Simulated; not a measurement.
# ZrOs: single points about a listed cell

How do energy, forces, pressure and gap of ZrOs change under further strains and shifts, swapped elements, distortions that keep the symmetry? Each case is one self-consistent run.

Method: DFT PBEsol, scalar-relativistic, plane waves, PAW.

1 further run of the same task is left out (set aside as unsound or not needed).

### Step 1. The structure to begin with

It takes space group Pm-3m (No. 221, cubic). Conventional cell: a = 3.263 Å, b = 3.263 Å, c = 3.263 Å, α = 90.00°, β = 90.00°, γ = 90.00°. Zr (site symmetry m-3m) has 8 Os at 2.83 Å as nearest neighbours. Os (site symmetry m-3m) has 8 Zr at 2.83 Å as nearest neighbours.

Structure file:

```cif
data_structure
_symmetry_space_group_name_H-M 'Pm-3m'
_symmetry_Int_Tables_number 221
_cell_length_a 3.2630
_cell_length_b 3.2630
_cell_length_c 3.2630
_cell_angle_alpha 90.000
_cell_angle_beta 90.000
_cell_angle_gamma 90.000
_cell_volume 34.74
loop_
_atom_site_label
_atom_site_type_symbol
_atom_site_symmetry_multiplicity
_atom_site_Wyckoff_symbol
_atom_site_fract_x
_atom_site_fract_y
_atom_site_fract_z
_atom_site_occupancy
Zr1 Zr 1 b 0.50000 0.50000 0.50000 1
Os1 Os 1 a 0.00000 0.00000 0.00000 1
```

The structure comes from the Crystallography Open Database.

### Step 2. A distortion of lower symmetry

The change: strain xx, yy, zz, yz, xz, xy = +2.1, +2.1, +2.1, -2.0, +2.0, -2.0 %.

File input.yaml:

```yaml
crystal:
  lattice:
    - [3.33103355, -0.06526, 0.06526]
    - [-0.06526, 3.33103355, -0.06526]
    - [0.06526, -0.06526, 3.33103355]
  atoms:
    - { symbol: Zr, position: [0.5, 0.5, 0.5] }
    - { symbol: Os, position: [0.0, 0.0, 0.0] }
basis:
  ecutwfc: 420
kpoints:
  mp_grid: { grid: [12, 12, 12] }
hamiltonian:
  xc: pbesol
scf:
  occupations: { method: gaussian, width: 0.1 }
output:
  forces: true
  stress: true
  eigenvalues: true
```

The run is started by

```sh
> dft run input.yaml --threads 1 --pin off --max-ram 1331MiB --backend cpu --events-out ev --progress --plain --runs-dir out
```

The log of the run, cut to the lines that bear on the results:

```text
Warning: RAYON_NUM_THREADS=1 ignored (pool sized by the plan → 1); use --threads N
[...]
Pseudopotentials: kind: paw
Pseudopotential: Zr, paw, valence charge 12, recommended cutoff 420 eV (normal), Zr.paw
Pseudopotential: Os, paw, valence charge 16, recommended cutoff 420 eV (normal), Os.paw
Functional definition: PBEsol
[...]
Crystal: 2 atoms, lattice volume = 36.918 Å³
Basis set: ecut = 420 eV, 733 PW (Γ), exchange–correlation on 48×48×48 points (8 copies of the dense FFT grid, shifted against one another)
Bands: 18, of which v1, the nominal top of the filled ones, is band 14 counted from 1 (13 counted from 0)
Symmetry: 12 space group operations
Space group: R-3m (ITA 166), of the structure as read, at distance tolerance 3.3e-5 Å
k-points: 189 of 1728
[...]
SCF iter   1: F=—  HF=-15380.585030 eV  |F-HF|=—  |Δ(HF+E_count)|=         —  Δρ=3.33e-3  dr2=1.82e-3  ethr=1.77e-3  ⟨swp⟩=4.0  Hψ=13647  notcnv=0
[...]
SCF iter   6: F=-15380.585237 eV  HF=-15380.585237 eV  |F-HF|=2.73e-11  |Δ(HF+E_count)|=  2.67e-10  Δρ=4.30e-7  dr2=5.03e-11  ethr=1.24e-11  ⟨swp⟩=1.6  Hψ=10057  notcnv=0
[...]
SCF converged after 6 iterations
Free energy (F): -15380.585237 eV
[...]
E sigma→0 (E₀):  -15380.584337 eV
Entropy (-TS):   -0.001800 eV (-0.900 meV/atom)
Fermi energy:    18.324532 eV
[...]
--- Forces (eV/Å), atoms counted from 1 ---
  atom   1  Zr    -0.00000000    -0.00000000     0.00000000
  atom   2  Os     0.00000000     0.00000000     0.00000000
[...]
--- Stress (GPa, compression-positive) ---
      -14.028942       2.508651      -2.508651
        2.508651     -14.028942       2.508651
       -2.508651       2.508651     -14.028942
  P = ⅓ Tr σ = -14.0289 GPa (-140.289 kbar)
--- Band table (eV; the first three rows and the last of 189) ---
  k-point 0: bands = ["-67.5218", "-30.4214", "-26.9073", "-26.9073", "-26.8869", "-8.3231", "-8.3231", "-8.3007", "10.6302", "13.5806", "13.5806", "16.6341", "16.6341", "17.3006", "20.4328", "20.4328", "22.6445", "23.4725"]
[...]
```

Run time: 7.1 s. Hardware: 1 thread of an Arm CPU, shared host; peak memory 0.39 GiB.

### Step 3. Substitution of an element, cell strained: Os → Pt, first probe

Against the listed cell: Pt takes all sites of Os, and lengths are scaled by 0.985 as a first guess of the size; strain xx, yy, zz, yz, xz, xy = -3.2, -3.2, -3.2, +0.0, +0.0, +0.0 %.

File input.yaml:

```yaml
crystal:
  lattice:
    - [3.1106710491, 0.0, 0.0]
    - [0.0, 3.1106710491, 0.0]
    - [0.0, 0.0, 3.1106710491]
  atoms:
    - { symbol: Zr, position: [0.5, 0.5, 0.5] }
    - { symbol: Pt, position: [0.0, 0.0, 0.0] }
basis:
  ecutwfc: 420
kpoints:
  mp_grid: { grid: [6, 6, 6] }
hamiltonian:
  xc: pbesol
scf:
  occupations: { method: gaussian, width: 0.1 }
output:
  forces: true
  stress: true
  eigenvalues: true
```

The run is started by

```sh
> dft run input.yaml --threads 1 --pin off --max-ram 1331MiB --backend cpu --events-out ev --progress --plain --runs-dir out
```

The log of the run, cut to the lines that bear on the results:

```text
Warning: RAYON_NUM_THREADS=1 ignored (pool sized by the plan → 1); use --threads N
[...]
Pseudopotentials: kind: paw
Pseudopotential: Zr, paw, valence charge 12, recommended cutoff 420 eV (normal), Zr.paw
Pseudopotential: Pt, paw, valence charge 18, recommended cutoff 420 eV (normal), Pt.paw
Functional definition: PBEsol
[...]
Crystal: 2 atoms, lattice volume = 30.100 Å³
Basis set: ecut = 420 eV, 619 PW (Γ), exchange–correlation on 48×48×48 points (8 copies of the dense FFT grid, shifted against one another)
Bands: 19, of which v1, the nominal top of the filled ones, is band 15 counted from 1 (14 counted from 0)
Symmetry: 48 space group operations
Space group: Pm-3m (ITA 221), of the structure as read, at distance tolerance 3.1e-5 Å
k-points: 20 of 216
[...]
SCF iter   1: F=—  HF=-16513.431373 eV  |F-HF|=—  |Δ(HF+E_count)|=         —  Δρ=6.79e-3  dr2=1.30e-2  ethr=1.77e-3  ⟨swp⟩=4.7  Hψ=1541  notcnv=0
[...]
SCF iter   6: F=-16513.427474 eV  HF=-16513.427474 eV  |F-HF|=7.28e-12  |Δ(HF+E_count)|=   2.74e-9  Δρ=2.92e-7  dr2=6.04e-12  ethr=1.96e-11  ⟨swp⟩=1.5  Hψ=1199  notcnv=0
[...]
SCF converged after 6 iterations
Free energy (F): -16513.427474 eV
[...]
E sigma→0 (E₀):  -16513.422023 eV
Entropy (-TS):   -0.010903 eV (-5.452 meV/atom)
Fermi energy:    23.788715 eV
[...]
--- Forces (eV/Å), atoms counted from 1 ---
  atom   1  Zr     0.00000000     0.00000000    -0.00000000
  atom   2  Pt    -0.00000000     0.00000000     0.00000000
[...]
--- Stress (GPa, compression-positive) ---
       51.432754       0.000000       0.000000
        0.000000      51.432754       0.000000
        0.000000       0.000000      51.432754
  P = ⅓ Tr σ = 51.4328 GPa (514.328 kbar)
--- Band table (eV; the first three rows and the last of 20) ---
  k-point 0: bands = ["-75.7143", "-29.9272", "-29.9272", "-29.9272", "-25.0675", "-2.9100", "-2.9100", "-2.9100", "14.3730", "16.3657", "16.3657", "19.7126", "19.7126", "19.7126", "24.7767", "24.7767", "28.8298", "28.8298", "28.8298"]
[...]
```

Run time: 1.6 s. Hardware: 1 thread of an Arm CPU, shared host; peak memory 0.28 GiB.

### Step 4. Substitution of an element, cell strained: Os → Pt

Changes to input.yaml since step 3:

```diff
@@ -11,3 +11,3 @@
 kpoints:
-  mp_grid: { grid: [6, 6, 6] }
+  mp_grid: { grid: [14, 14, 14] }
 hamiltonian:
```

The run is started by

```sh
> dft run input.yaml --threads 1 --pin off --max-ram 1331MiB --backend cpu --events-out ev --progress --plain --runs-dir out
```

The log of the run, cut to the lines that bear on the results:

```text
Warning: RAYON_NUM_THREADS=1 ignored (pool sized by the plan → 1); use --threads N
[...]
Pseudopotentials: kind: paw
Pseudopotential: Zr, paw, valence charge 12, recommended cutoff 420 eV (normal), Zr.paw
Pseudopotential: Pt, paw, valence charge 18, recommended cutoff 420 eV (normal), Pt.paw
Functional definition: PBEsol
[...]
Crystal: 2 atoms, lattice volume = 30.100 Å³
Basis set: ecut = 420 eV, 619 PW (Γ), exchange–correlation on 48×48×48 points (8 copies of the dense FFT grid, shifted against one another)
Bands: 19, of which v1, the nominal top of the filled ones, is band 15 counted from 1 (14 counted from 0)
Symmetry: 48 space group operations
Space group: Pm-3m (ITA 221), of the structure as read, at distance tolerance 3.1e-5 Å
k-points: 120 of 2744
[...]
SCF iter   1: F=—  HF=-16513.416715 eV  |F-HF|=—  |Δ(HF+E_count)|=         —  Δρ=5.99e-3  dr2=7.67e-3  ethr=1.77e-3  ⟨swp⟩=4.5  Hψ=9208  notcnv=0
[...]
SCF iter   6: F=-16513.414190 eV  HF=-16513.414190 eV  |F-HF|=1.46e-11  |Δ(HF+E_count)|=   5.42e-9  Δρ=9.50e-7  dr2=8.87e-11  ethr=1.30e-10  ⟨swp⟩=2.8  Hψ=8204  notcnv=0
[...]
SCF converged after 6 iterations
Free energy (F): -16513.414190 eV
[...]
E sigma→0 (E₀):  -16513.409391 eV
Entropy (-TS):   -0.009598 eV (-4.799 meV/atom)
Fermi energy:    23.791470 eV
[...]
--- Forces (eV/Å), atoms counted from 1 ---
  atom   1  Zr     0.00000000    -0.00000000    -0.00000000
  atom   2  Pt    -0.00000000     0.00000000     0.00000000
[...]
--- Stress (GPa, compression-positive) ---
       52.123314      -0.000000       0.000000
        0.000000      52.123314      -0.000000
        0.000000      -0.000000      52.123314
  P = ⅓ Tr σ = 52.1233 GPa (521.233 kbar)
--- Band table (eV; the first three rows and the last of 120) ---
  k-point 0: bands = ["-75.6622", "-29.8792", "-29.8792", "-29.8792", "-25.0856", "-2.9270", "-2.9270", "-2.9270", "14.3767", "16.3831", "16.3831", "19.7393", "19.7393", "19.7393", "24.7801", "24.7801", "28.8234", "28.8234", "28.8234"]
[...]
```

It took 4.6 s on 1 thread of an Arm CPU, shared host; peak memory 0.35 GiB.

### Step 5. A distortion of lower symmetry

The change: strain xx, yy, zz, yz, xz, xy = +5.0, +5.0, +5.0, -4.0, -4.0, -4.0 %; atoms moved by 0.06 Å root mean square, at most 0.06 Å.

File input.yaml:

```yaml
crystal:
  lattice:
    - [3.42533425, -0.13052, -0.13052]
    - [-0.13052, 3.42533425, -0.13052]
    - [-0.13052, -0.13052, 3.42533425]
  atoms:
    - { symbol: Zr, position: [0.489383691, 0.489383691, 0.489383691] }
    - { symbol: Os, position: [0.010616309, 0.010616309, 0.010616309] }
basis:
  ecutwfc: 420
kpoints:
  mp_grid: { grid: [12, 12, 12] }
hamiltonian:
  xc: pbesol
scf:
  occupations: { method: gaussian, width: 0.1 }
output:
  forces: true
  stress: true
  eigenvalues: true
```

The run is started by

```sh
> dft run input.yaml --threads 1 --pin off --max-ram 1331MiB --backend cpu --events-out ev --progress --plain --runs-dir out
```

The log of the run, cut to the lines that bear on the results:

```text
Warning: RAYON_NUM_THREADS=1 ignored (pool sized by the plan → 1); use --threads N
[...]
Pseudopotentials: kind: paw
Pseudopotential: Zr, paw, valence charge 12, recommended cutoff 420 eV (normal), Zr.paw
Pseudopotential: Os, paw, valence charge 16, recommended cutoff 420 eV (normal), Os.paw
Functional definition: PBEsol
[...]
Crystal: 2 atoms, lattice volume = 40.010 Å³
Basis set: ecut = 420 eV, 781 PW (Γ), exchange–correlation on 48×48×48 points (8 copies of the dense FFT grid, shifted against one another)
Bands: 18, of which v1, the nominal top of the filled ones, is band 14 counted from 1 (13 counted from 0)
Symmetry: 6 space group operations
Space group: R3m (ITA 160), of the structure as read, at distance tolerance 3.4e-5 Å
k-points: 189 of 1728 (time reversal used)
[...]
SCF iter   1: F=—  HF=-15380.046214 eV  |F-HF|=—  |Δ(HF+E_count)|=         —  Δρ=4.02e-3  dr2=4.77e-3  ethr=1.77e-3  ⟨swp⟩=4.0  Hψ=13666  notcnv=0
[...]
SCF iter   6: F=-15380.045340 eV  HF=-15380.045340 eV  |F-HF|=6.55e-11  |Δ(HF+E_count)|=   5.82e-9  Δρ=1.65e-6  dr2=7.03e-10  ethr=1.09e-10  ⟨swp⟩=2.0  Hψ=10517  notcnv=0
[...]
SCF converged after 6 iterations
Free energy (F): -15380.045340 eV
[...]
E sigma→0 (E₀):  -15380.044431 eV
Entropy (-TS):   -0.001819 eV (-0.910 meV/atom)
Fermi energy:    16.713967 eV
[...]
--- Forces (eV/Å), atoms counted from 1 ---
  atom   1  Zr     0.42853304     0.42853304     0.42853304
  atom   2  Os    -0.42852737    -0.42852737    -0.42852737
[...]
--- Stress (GPa, compression-positive) ---
      -22.352074       5.713648       5.713648
        5.713648     -22.352074       5.713648
        5.713648       5.713648     -22.352074
  P = ⅓ Tr σ = -22.3521 GPa (-223.521 kbar)
--- Band table (eV; the first three rows and the last of 189) ---
  k-point 0: bands = ["-69.1516", "-32.3015", "-28.5708", "-28.5001", "-28.5001", "-10.2335", "-10.1903", "-10.1903", "9.3255", "12.3825", "12.3825", "14.4425", "15.5605", "15.5605", "18.7222", "18.7222", "20.6142", "20.6142"]
[...]
```

Run time: 13 s. Hardware: 1 thread of an Arm CPU, shared host; peak memory 0.42 GiB.

[end of part 1 of 2]
